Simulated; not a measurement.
# AlAsH (doublet): SPW92, PBE, r2SCAN, PBE0, B3LYP, r2SCANh over vertical spin and charge gaps and displaced geometries, cc-pVDZ

Aim: run AlAsH (doublet) with these functionals over vertical spin and charge gaps and displaced geometries, and hold them against the top wave-function level at the same points.

The runs use an electronic-structure code, Gaussian basis; cc-pVDZ, all electrons in the functionals.

To be run: SPW92, PBE, r2SCAN, PBE0, B3LYP, r2SCANh, at charge 0, doublet; charge 0, quartet; charge 1, singlet; charge 1, triplet; displaced geometry v1; displaced geometry v2 (not every functional at every point).

25 further runs of the same task are left out: 4 for a known fault of the program, 12 that didn't finish, 9 set aside as unsound or not needed. Runs told in other sessions of the task aren't counted.

## 1. The system

The geometry is a PBE0/def2-TZVP stationary point (not a proven minimum). No spin-orbit coupling is included. The filled d shell of As may be among the frozen orbitals whatever the setting's name suggests.

3 atoms, charge 0, spin multiplicity 2.

Atoms are counted from 1 here; the program's logs count them from 0.

Bond lengths: Al1–As2 2.238 Å, Al1–H3 1.583 Å. Angles: As2–Al1–H3 180.0°.

No dispersion term is added. B3LYP takes the VWN-RPA correlation.

The geometry shown and the zero of energy belong to the point charge 0, doublet. The yardstick, UCCSDT(Q), and other wave-function levels (R restricted, U unrestricted, valence and pair active spaces) come from earlier runs.

## 2. SPW92, charge 0, doublet

Contents of in.yaml:

```yaml
crystal:
  periodic: [false, false, false]
  atoms:
    - {symbol: Al, position_ang: [0.000000, 0.000000, -0.218333]}
    - {symbol: As, position_ang: [0.000000, 0.000000, 2.020067]}
    - {symbol: H, position_ang: [0.000000, 0.000000, -1.801733]}
basis:
  gaussian: {orbitals: cc-pVDZ}
magnetization: {spin_polarized: true, initial_magnetization: 1}
hamiltonian: {xc: {name: SPW92}}
```

Started as:

```console
> dft run in.yaml --threads 1 --pin off --events-out ev --progress --plain --max-ram 2393MiB
```

What it wrote, cut to the lines that bear on the results:

```text
Functional definition: SPW92
  name "SPW92"
  cite "Dirac, Proc. Camb. Phil. Soc. 26, 376 (1930) doi:10.1017/S0305004100016108"
  cite "Slater, Phys. Rev. 81, 385 (1951) doi:10.1103/PhysRev.81.385"
  cite "Perdew & Wang, Phys. Rev. B 45, 13244 (1992) doi:10.1103/PhysRevB.45.13244"
[...]
553 factors; integrals over basis functions are off by at most 1.0e-3 eV
[...]
mean field -67333.72361833 eV, -2474.4687025364 hartree, gradient 6.6e-5 eV, S^2 0.752297; 2 other end points of the search recorded, 0 dependent functions left out
reference -67333.72364708 eV, -2474.4687035930 hartree; 24, 23 occupied and 26, 27 virtual orbitals, 553 factors
Total energy: -67333.72364708 eV, -2474.4687035930 hartree
```

Run time: 1.9 s. Hardware: 1 thread of Arm Neoverse V1, shared host.

From the report: ⟨S²⟩ of the determinant 0.752 (pure doublet: 0.75).

## 3. SPW92, charge 0, quartet

in.yaml, as its differences from that of step 2:

```diff
@@ -8,3 +8,3 @@
   gaussian: {orbitals: cc-pVDZ}
-magnetization: {spin_polarized: true, initial_magnetization: 1}
+magnetization: {spin_polarized: true, initial_magnetization: 3}
 hamiltonian: {xc: {name: SPW92}}
```

The command is unchanged.

What it wrote, cut to the lines that bear on the results:

```text
Functional definition: SPW92
  name "SPW92"
  cite "Dirac, Proc. Camb. Phil. Soc. 26, 376 (1930) doi:10.1017/S0305004100016108"
  cite "Slater, Phys. Rev. 81, 385 (1951) doi:10.1103/PhysRev.81.385"
  cite "Perdew & Wang, Phys. Rev. B 45, 13244 (1992) doi:10.1103/PhysRevB.45.13244"
[...]
553 factors; integrals over basis functions are off by at most 1.0e-3 eV
[...]
mean field -67331.16516225 eV, -2474.3746810097 hartree, gradient 2.1e-5 eV, S^2 3.754334; 15 other end points of the search recorded, 0 dependent functions left out
reference -67331.16518905 eV, -2474.3746819947 hartree; 25, 22 occupied and 25, 28 virtual orbitals, 553 factors
Total energy: -67331.16518905 eV, -2474.3746819947 hartree
```

It took 6.5 s on 1 thread of Arm Neoverse V1, shared host.

From the report: ⟨S²⟩ of the determinant 3.754 (pure quartet: 3.75).

From charge 0, doublet: +59.0 kcal/mol.

## 4. SPW92, displaced geometry v1

Contents of in.yaml:

```yaml
crystal:
  periodic: [false, false, false]
  atoms:
    - {symbol: Al, position_ang: [-0.015433, -0.009008, -0.196694]}
    - {symbol: As, position_ang: [-0.016266, -0.025151, 2.030553]}
    - {symbol: H, position_ang: [0.031698, 0.034159, -1.833860]}
basis:
  gaussian: {orbitals: cc-pVDZ}
magnetization: {spin_polarized: true, initial_magnetization: 1}
hamiltonian: {xc: {name: SPW92}}
```

Launched as before.

What it wrote, cut to the lines that bear on the results:

```text
Functional definition: SPW92
  name "SPW92"
  cite "Dirac, Proc. Camb. Phil. Soc. 26, 376 (1930) doi:10.1017/S0305004100016108"
  cite "Slater, Phys. Rev. 81, 385 (1951) doi:10.1103/PhysRev.81.385"
  cite "Perdew & Wang, Phys. Rev. B 45, 13244 (1992) doi:10.1103/PhysRevB.45.13244"
[...]
553 factors; integrals over basis functions are off by at most 9.3e-4 eV
[...]
mean field -67333.71794346 eV, -2474.4684939888 hartree, gradient 1.7e-6 eV, S^2 0.752244; 3 other end points of the search recorded, 0 dependent functions left out
reference -67333.71797203 eV, -2474.4684950387 hartree; 24, 23 occupied and 26, 27 virtual orbitals, 553 factors
Total energy: -67333.71797203 eV, -2474.4684950387 hartree
```

Run time: 14 s. Hardware: 1 thread of Arm Neoverse V1, shared host.

From the report: ⟨S²⟩ of the determinant 0.752 (pure doublet: 0.75).

From charge 0, doublet: +0.1 kcal/mol.

## 5. PBE, charge 0, doublet

Contents of in.yaml:

```yaml
crystal:
  periodic: [false, false, false]
  atoms:
    - {symbol: Al, position_ang: [0.000000, 0.000000, -0.218333]}
    - {symbol: As, position_ang: [0.000000, 0.000000, 2.020067]}
    - {symbol: H, position_ang: [0.000000, 0.000000, -1.801733]}
basis:
  gaussian: {orbitals: cc-pVDZ}
magnetization: {spin_polarized: true, initial_magnetization: 1}
hamiltonian: {xc: {name: PBE}}
output: {orbitals: {seedname: orbitals}}
```

Same command.

What it wrote, cut to the lines that bear on the results:

```text
Functional definition: PBE
  name "PBE"
  cite "Perdew, Burke & Ernzerhof, Phys. Rev. Lett. 77, 3865 (1996) doi:10.1103/PhysRevLett.77.3865"
  parent pbe
[...]
553 factors; integrals over basis functions are off by at most 1.0e-3 eV
[...]
mean field -67439.38174448 eV, -2478.3515670549 hartree, gradient 4.1e-5 eV, S^2 0.754234; 1 other end points of the search recorded, 0 dependent functions left out
reference -67439.38177562 eV, -2478.3515681992 hartree; 24, 23 occupied and 26, 27 virtual orbitals, 553 factors
Total energy: -67439.38177562 eV, -2478.3515681992 hartree
```

Run time: 2.7 s. Hardware: 1 thread of Arm Neoverse V1, shared host.

From the report: ⟨S²⟩ of the determinant 0.754 (pure doublet: 0.75).

## 6. PBE, charge 0, quartet

in.yaml, as its differences from that of step 5:

```diff
@@ -8,3 +8,3 @@
   gaussian: {orbitals: cc-pVDZ}
-magnetization: {spin_polarized: true, initial_magnetization: 1}
+magnetization: {spin_polarized: true, initial_magnetization: 3}
 hamiltonian: {xc: {name: PBE}}
```

Launched as before.

What it wrote, cut to the lines that bear on the results:

```text
Functional definition: PBE
  name "PBE"
  cite "Perdew, Burke & Ernzerhof, Phys. Rev. Lett. 77, 3865 (1996) doi:10.1103/PhysRevLett.77.3865"
  parent pbe
[...]
553 factors; integrals over basis functions are off by at most 1.0e-3 eV
[...]
mean field -67437.02631211 eV, -2478.2650065120 hartree, gradient 1.5e-5 eV, S^2 3.758178; 16 other end points of the search recorded, 0 dependent functions left out
reference -67437.02634497 eV, -2478.2650077193 hartree; 25, 22 occupied and 25, 28 virtual orbitals, 553 factors
Total energy: -67437.02634497 eV, -2478.2650077193 hartree
```

It took 14 s on 1 thread of Arm Neoverse V1, shared host.

From the report: ⟨S²⟩ of the determinant 3.758 (pure quartet: 3.75).

From charge 0, doublet: +54.3 kcal/mol.

## 7. PBE, charge 1, singlet

in.yaml, as its differences from that of step 6:

```diff
@@ -8,3 +8,4 @@
   gaussian: {orbitals: cc-pVDZ}
-magnetization: {spin_polarized: true, initial_magnetization: 3}
+total_charge: 1
+magnetization: {spin_polarized: true, initial_magnetization: 0}
 hamiltonian: {xc: {name: PBE}}
```

Same command.

What it wrote, cut to the lines that bear on the results:

```text
Functional definition: PBE
  name "PBE"
  cite "Perdew, Burke & Ernzerhof, Phys. Rev. Lett. 77, 3865 (1996) doi:10.1103/PhysRevLett.77.3865"
  parent pbe
[...]
553 factors; integrals over basis functions are off by at most 1.0e-3 eV
[...]
mean field -67431.36326405 eV, -2478.0568933344 hartree, gradient 1.6e-5 eV, S^2 1.004004; 10 other end points of the search recorded, 0 dependent functions left out
reference -67431.36329798 eV, -2478.0568945812 hartree; 23, 23 occupied and 27, 27 virtual orbitals, 553 factors
Total energy: -67431.36329798 eV, -2478.0568945812 hartree
```

Wall time 11 s (1 thread of Arm Neoverse V1, shared host).

From the report: ⟨S²⟩ of the determinant 1.004 (pure singlet: 0.00). The determinant of PBE (⟨S²⟩ 1.00) is far from a pure spin state, so its energy mixes those of several spin states; that is harmless only where they are near-degenerate.

From charge 0, doublet: +184.9 kcal/mol.

## 8. PBE, charge 1, triplet

in.yaml, as its differences from that of step 7:

```diff
@@ -9,3 +9,3 @@
 total_charge: 1
-magnetization: {spin_polarized: true, initial_magnetization: 0}
+magnetization: {spin_polarized: true, initial_magnetization: 2}
 hamiltonian: {xc: {name: PBE}}
```

Launched as before.

What it wrote, cut to the lines that bear on the results:

```text
Functional definition: PBE
  name "PBE"
  cite "Perdew, Burke & Ernzerhof, Phys. Rev. Lett. 77, 3865 (1996) doi:10.1103/PhysRevLett.77.3865"
  parent pbe
[...]
553 factors; integrals over basis functions are off by at most 1.0e-3 eV
[...]
mean field -67431.67178825 eV, -2478.0682313896 hartree, gradient 3.8e-5 eV, S^2 2.002887; 0 other end points of the search recorded, 0 dependent functions left out
reference -67431.67182384 eV, -2478.0682326973 hartree; 24, 22 occupied and 26, 28 virtual orbitals, 553 factors
Total energy: -67431.67182384 eV, -2478.0682326973 hartree
```

Wall time 1.8 s (1 thread of Arm Neoverse V1, shared host).

From the report: ⟨S²⟩ of the determinant 2.003 (pure triplet: 2.00).

From charge 0, doublet: +177.8 kcal/mol.

## 9. PBE, displaced geometry v1

Contents of in.yaml:

```yaml
crystal:
  periodic: [false, false, false]
  atoms:
    - {symbol: Al, position_ang: [-0.015433, -0.009008, -0.196694]}
    - {symbol: As, position_ang: [-0.016266, -0.025151, 2.030553]}
    - {symbol: H, position_ang: [0.031698, 0.034159, -1.833860]}
basis:
  gaussian: {orbitals: cc-pVDZ}
magnetization: {spin_polarized: true, initial_magnetization: 1}
hamiltonian: {xc: {name: PBE}}
output: {orbitals: {seedname: orbitals}}
```

Same command.

What it wrote, cut to the lines that bear on the results:

```text
Functional definition: PBE
  name "PBE"
  cite "Perdew, Burke & Ernzerhof, Phys. Rev. Lett. 77, 3865 (1996) doi:10.1103/PhysRevLett.77.3865"
  parent pbe
[...]
553 factors; integrals over basis functions are off by at most 9.3e-4 eV
[...]
mean field -67439.37178199 eV, -2478.3512009402 hartree, gradient 1.7e-6 eV, S^2 0.754103; 3 other end points of the search recorded, 0 dependent functions left out
reference -67439.37181307 eV, -2478.3512020823 hartree; 24, 23 occupied and 26, 27 virtual orbitals, 553 factors
Total energy: -67439.37181307 eV, -2478.3512020823 hartree
```

Wall time 12 s (1 thread of Arm Neoverse V1, shared host).

From the report: ⟨S²⟩ of the determinant 0.754 (pure doublet: 0.75).

From charge 0, doublet: +0.2 kcal/mol.

## 10. PBE, displaced geometry v2

Contents of in.yaml:

```yaml
crystal:
  periodic: [false, false, false]
  atoms:
    - {symbol: Al, position_ang: [0.084376, 0.005225, -0.223336]}
    - {symbol: As, position_ang: [-0.080498, 0.013599, 2.026658]}
    - {symbol: H, position_ang: [-0.003878, -0.018825, -1.803322]}
basis:
  gaussian: {orbitals: cc-pVDZ}
magnetization: {spin_polarized: true, initial_magnetization: 1}
hamiltonian: {xc: {name: PBE}}
output: {orbitals: {seedname: orbitals}}
```

Same command.

What it wrote, cut to the lines that bear on the results:

```text
Functional definition: PBE
  name "PBE"
  cite "Perdew, Burke & Ernzerhof, Phys. Rev. Lett. 77, 3865 (1996) doi:10.1103/PhysRevLett.77.3865"
  parent pbe
[...]
553 factors; integrals over basis functions are off by at most 1.0e-3 eV
[...]
mean field -67439.37977826 eV, -2478.3514947976 hartree, gradient 2.1e-6 eV, S^2 0.754491; 3 other end points of the search recorded, 0 dependent functions left out
reference -67439.37980976 eV, -2478.3514959552 hartree; 24, 23 occupied and 26, 27 virtual orbitals, 553 factors
Total energy: -67439.37980976 eV, -2478.3514959552 hartree
```

It took 13 s on 1 thread of Arm Neoverse V1, shared host.

From the report: ⟨S²⟩ of the determinant 0.754 (pure doublet: 0.75).

From charge 0, doublet: 0.0 kcal/mol.

## 11. r2SCAN, charge 0, doublet

Contents of in.yaml:

```yaml
crystal:
  periodic: [false, false, false]
  atoms:
    - {symbol: Al, position_ang: [0.000000, 0.000000, -0.218333]}
    - {symbol: As, position_ang: [0.000000, 0.000000, 2.020067]}
    - {symbol: H, position_ang: [0.000000, 0.000000, -1.801733]}
basis:
  gaussian: {orbitals: cc-pVDZ}
magnetization: {spin_polarized: true, initial_magnetization: 1}
hamiltonian: {xc: {name: r2SCAN}}
output: {forces: true}
```

Launched as before.

What it wrote:

```text
Functional definition: r2SCAN
  name "r2SCAN"
  cite "Furness, Kaplan, Ning, Perdew & Sun, J. Phys. Chem. Lett. 11, 8208 (2020) doi:10.1021/acs.jpclett.0c02405"
  cite "Furness, Kaplan, Ning, Perdew & Sun, J. Phys. Chem. Lett. 11, 9248 (2020) doi:10.1021/acs.jpclett.0c03077"
  parent r2scan
  parameter k0 = 0.174
  parameter k1 = 0.065
  parameter a1 = 4.9479
  exchange = r2scan_x(k0 = k0, k1 = k1, a1 = a1)
  correlation = r2scan_c
553 factors; integrals over basis functions are off by at most 1.0e-3 eV
mean field evaluation 1: about -67450.0916 eV, gradient 1.0e1 eV
mean field evaluation 2: about -67443.8885 eV, gradient 2.7e1 eV
mean field evaluation 4: about -67451.2030 eV, gradient 1.1e0 eV
mean field evaluation 8: about -67451.2153 eV, gradient 2.7e-2 eV
mean field evaluation 16: about -67451.2153 eV, gradient 3.6e-5 eV
mean field evaluation 32: about -67451.2153 eV, gradient 3.3e-5 eV
mean field -67451.21534592 eV, -2478.7864438868 hartree, gradient 3.3e-5 eV, S^2 0.759716; 3 other end points of the search recorded, 0 dependent functions left out
the calculation of the forces begins
reference -67451.21535803 eV, -2478.7864443316 hartree; 24, 23 occupied and 26, 27 virtual orbitals, 553 factors
Total energy: -67451.21535803 eV, -2478.7864443316 hartree
Atom 0 at     0.000000     0.000000    -0.218333 Å, force    -0.000000    -0.000000    -0.124601 eV/Å
Atom 1 at     0.000000     0.000000     2.020067 Å, force     0.000000    -0.000000     0.231575 eV/Å
Atom 2 at     0.000000     0.000000    -1.801733 Å, force     0.000000     0.000000    -0.106974 eV/Å
Dipole moment:    -0.000000    -0.000000    -0.481676 e Å
```

It took 9 s on 1 thread of Arm Neoverse V1, shared host.

From the report: ⟨S²⟩ of the determinant 0.760 (pure doublet: 0.75).

## 12. r2SCAN, charge 0, quartet

in.yaml, as its differences from that of step 11:

```diff
@@ -8,3 +8,3 @@
   gaussian: {orbitals: cc-pVDZ}
-magnetization: {spin_polarized: true, initial_magnetization: 1}
+magnetization: {spin_polarized: true, initial_magnetization: 3}
 hamiltonian: {xc: {name: r2SCAN}}
```

Launched as before.

What it wrote:

```text
Functional definition: r2SCAN
  name "r2SCAN"
  cite "Furness, Kaplan, Ning, Perdew & Sun, J. Phys. Chem. Lett. 11, 8208 (2020) doi:10.1021/acs.jpclett.0c02405"
  cite "Furness, Kaplan, Ning, Perdew & Sun, J. Phys. Chem. Lett. 11, 9248 (2020) doi:10.1021/acs.jpclett.0c03077"
  parent r2scan
  parameter k0 = 0.174
  parameter k1 = 0.065
  parameter a1 = 4.9479
  exchange = r2scan_x(k0 = k0, k1 = k1, a1 = a1)
  correlation = r2scan_c
553 factors; integrals over basis functions are off by at most 1.0e-3 eV
mean field evaluation 1: about -67447.7365 eV, gradient 8.0e0 eV
mean field evaluation 2: about -67448.2412 eV, gradient 7.6e0 eV
mean field evaluation 4: about -67448.9480 eV, gradient 1.2e0 eV
mean field evaluation 8: about -67448.9632 eV, gradient 6.5e-2 eV
mean field evaluation 16: about -67448.9633 eV, gradient 1.1e-4 eV
mean field evaluation 32: about -67448.7817 eV, gradient 3.5e0 eV
mean field evaluation 64: about -67448.8810 eV, gradient 2.2e0 eV
mean field evaluation 96: about -67448.8810 eV, gradient 2.2e0 eV
mean field -67448.96326686 eV, -2478.7036815078 hartree, gradient 7.9e-6 eV, S^2 3.768227; 13 other end points of the search recorded, 0 dependent functions left out
the calculation of the forces begins
reference -67448.96327947 eV, -2478.7036819712 hartree; 25, 22 occupied and 25, 28 virtual orbitals, 553 factors
Total energy: -67448.96327947 eV, -2478.7036819712 hartree
Atom 0 at     0.000000     0.000000    -0.218333 Å, force    -0.000000     0.000000    -3.310630 eV/Å
Atom 1 at     0.000000     0.000000     2.020067 Å, force     0.000000    -0.000000     3.221066 eV/Å
Atom 2 at     0.000000     0.000000    -1.801733 Å, force     0.000000    -0.000000     0.089565 eV/Å
Dipole moment:    -0.000000    -0.000000     0.188618 e Å
```

It took 32 s on 1 thread of Arm Neoverse V1, shared host.

From the report: ⟨S²⟩ of the determinant 3.768 (pure quartet: 3.75).

From charge 0, doublet: +51.9 kcal/mol.

## 13. r2SCAN, charge 1, singlet

in.yaml, as its differences from that of step 12:

```diff
@@ -8,3 +8,4 @@
   gaussian: {orbitals: cc-pVDZ}
-magnetization: {spin_polarized: true, initial_magnetization: 3}
+total_charge: 1
+magnetization: {spin_polarized: true, initial_magnetization: 0}
 hamiltonian: {xc: {name: r2SCAN}}
```

The command is unchanged.

What it wrote:

```text
Functional definition: r2SCAN
  name "r2SCAN"
  cite "Furness, Kaplan, Ning, Perdew & Sun, J. Phys. Chem. Lett. 11, 8208 (2020) doi:10.1021/acs.jpclett.0c02405"
  cite "Furness, Kaplan, Ning, Perdew & Sun, J. Phys. Chem. Lett. 11, 9248 (2020) doi:10.1021/acs.jpclett.0c03077"
  parent r2scan
  parameter k0 = 0.174
  parameter k1 = 0.065
  parameter a1 = 4.9479
  exchange = r2scan_x(k0 = k0, k1 = k1, a1 = a1)
  correlation = r2scan_c
553 factors; integrals over basis functions are off by at most 1.0e-3 eV
mean field evaluation 1: about -67441.0009 eV, gradient 1.1e1 eV
mean field evaluation 2: about -67440.7061 eV, gradient 1.3e1 eV
mean field evaluation 4: about -67442.0502 eV, gradient 2.2e0 eV
mean field evaluation 8: about -67442.0184 eV, gradient 2.8e0 eV
mean field evaluation 16: about -67443.2227 eV, gradient 7.0e-3 eV
mean field evaluation 32: about -67443.2214 eV, gradient 1.3e-1 eV
mean field evaluation 64: about -67443.2217 eV, gradient 2.6e-4 eV
mean field evaluation 96: about -67442.1196 eV, gradient 3.8e-1 eV
mean field -67443.22172274 eV, -2478.4926836533 hartree, gradient 2.1e-5 eV, S^2 1.008744; 7 other end points of the search recorded, 0 dependent functions left out
the calculation of the forces begins
reference -67443.22173533 eV, -2478.4926841159 hartree; 23, 23 occupied and 27, 27 virtual orbitals, 553 factors
Total energy: -67443.22173533 eV, -2478.4926841159 hartree
Atom 0 at     0.000000     0.000000    -0.218333 Å, force    -0.000000     0.000000    -2.396340 eV/Å
Atom 1 at     0.000000     0.000000     2.020067 Å, force     0.000000    -0.000000     2.204545 eV/Å
Atom 2 at     0.000000     0.000000    -1.801733 Å, force     0.000000    -0.000000     0.191794 eV/Å
Dipole moment:     0.000000    -0.000000    -0.869347 e Å
```

It took 29 s on 1 thread of Arm Neoverse V1, shared host.

From the report: ⟨S²⟩ of the determinant 1.009 (pure singlet: 0.00). The determinant of r2SCAN (⟨S²⟩ 1.01) is far from a pure spin state, so its energy mixes those of several spin states; that is harmless only where they are near-degenerate.

From charge 0, doublet: +184.3 kcal/mol.

## 14. r2SCAN, charge 1, triplet

in.yaml, as its differences from that of step 13:

```diff
@@ -9,4 +9,3 @@
 total_charge: 1
-magnetization: {spin_polarized: true, initial_magnetization: 0}
+magnetization: {spin_polarized: true, initial_magnetization: 2}
 hamiltonian: {xc: {name: r2SCAN}}
-output: {forces: true}
```

Launched as before.

What it wrote, cut to the lines that bear on the results:

```text
Functional definition: r2SCAN
  name "r2SCAN"
  cite "Furness, Kaplan, Ning, Perdew & Sun, J. Phys. Chem. Lett. 11, 8208 (2020) doi:10.1021/acs.jpclett.0c02405"
  cite "Furness, Kaplan, Ning, Perdew & Sun, J. Phys. Chem. Lett. 11, 9248 (2020) doi:10.1021/acs.jpclett.0c03077"
  parent r2scan
[...]
553 factors; integrals over basis functions are off by at most 1.0e-3 eV
[...]
mean field -67443.50066613 eV, -2478.5029346337 hartree, gradient 1.8e-5 eV, S^2 2.005652; 0 other end points of the search recorded, 0 dependent functions left out
reference -67443.50067906 eV, -2478.5029351089 hartree; 24, 22 occupied and 26, 28 virtual orbitals, 553 factors
Total energy: -67443.50067906 eV, -2478.5029351089 hartree
```

Run time: 4.6 s. Hardware: 1 thread of Arm Neoverse V1, shared host.

From the report: ⟨S²⟩ of the determinant 2.006 (pure triplet: 2.00).

From charge 0, doublet: +177.9 kcal/mol.

(Part 1 of 3 ends here.)
